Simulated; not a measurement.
The system is IrRu.

```
Ir Ru
1.0
     2.72491    0.00000    0.00000
    -1.36246    2.35984    0.00000
     0.00000    0.00000    4.33070
Ir Ru
1 1
Direct
  0.00000 0.00000 0.50000
  0.66667 0.33333 0.00000
```

The cell comes from a database or a generator and needn't be the stable form of this composition.

- Program: an electronic-structure code
- Task: relaxation of cell and atoms
- Functional: HSEsol
- Potentials or basis: built-in PAW
- Cutoff: 420 eV (not typed: the program's choice for these potentials)
- k mesh: 6 × 6 × 3
- Occupations: fermi-dirac, width 0.05 eV
- Spin: no spin polarisation

At the start: volume 13.92 Å³/atom.

Task: Where does the relaxation end?

Result: It ends after 7 steps and the volume is 13.40 Å³/atom (-3.8 %); space group P-6m2 (No. 187, to 0.05 Å).

Step by step:
```
step  energy change (eV)  largest force (eV/Å)  volume (Å³)
   1              0.0000                0.0000        27.85
   2             -0.0573                0.0000        26.89
   3             -0.0619                0.0000        26.69
   4             -0.0626                0.0000        26.76
   5             -0.0627                0.0000        26.80
   6             -0.0627                0.0000        26.80
   7             -0.0622                0.0000        26.80
```

Final structure:
```
Ir Ru
1.0
     2.71490    0.00000    0.00000
    -1.35745    2.35118    0.00000
     0.00000    0.00000    4.19898
Ir Ru
1 1
Direct
  0.00000 0.00000 0.50000
  0.66667 0.33333 0.00000
```

Caveat: the k mesh is coarse (spacing up to 0.48 Å⁻¹), so the values aren't converged, least of all with exact exchange; the plane-wave basis is chosen anew once the cell has moved, so the energies of steps on either side of that aren't comparable; the PAW data sets come from PBE, with cores solved anew for the run's functional, which leaves a small shift of forces and pressure.

Run time: the HSEsol cell relaxation behind this (2 atoms in its input) took 45 s (wall time) on one NVIDIA H100 GPU, with 2 threads of AMD EPYC 7R13 (Zen 3). The host was shared, so the time is rough. The program was a development build.
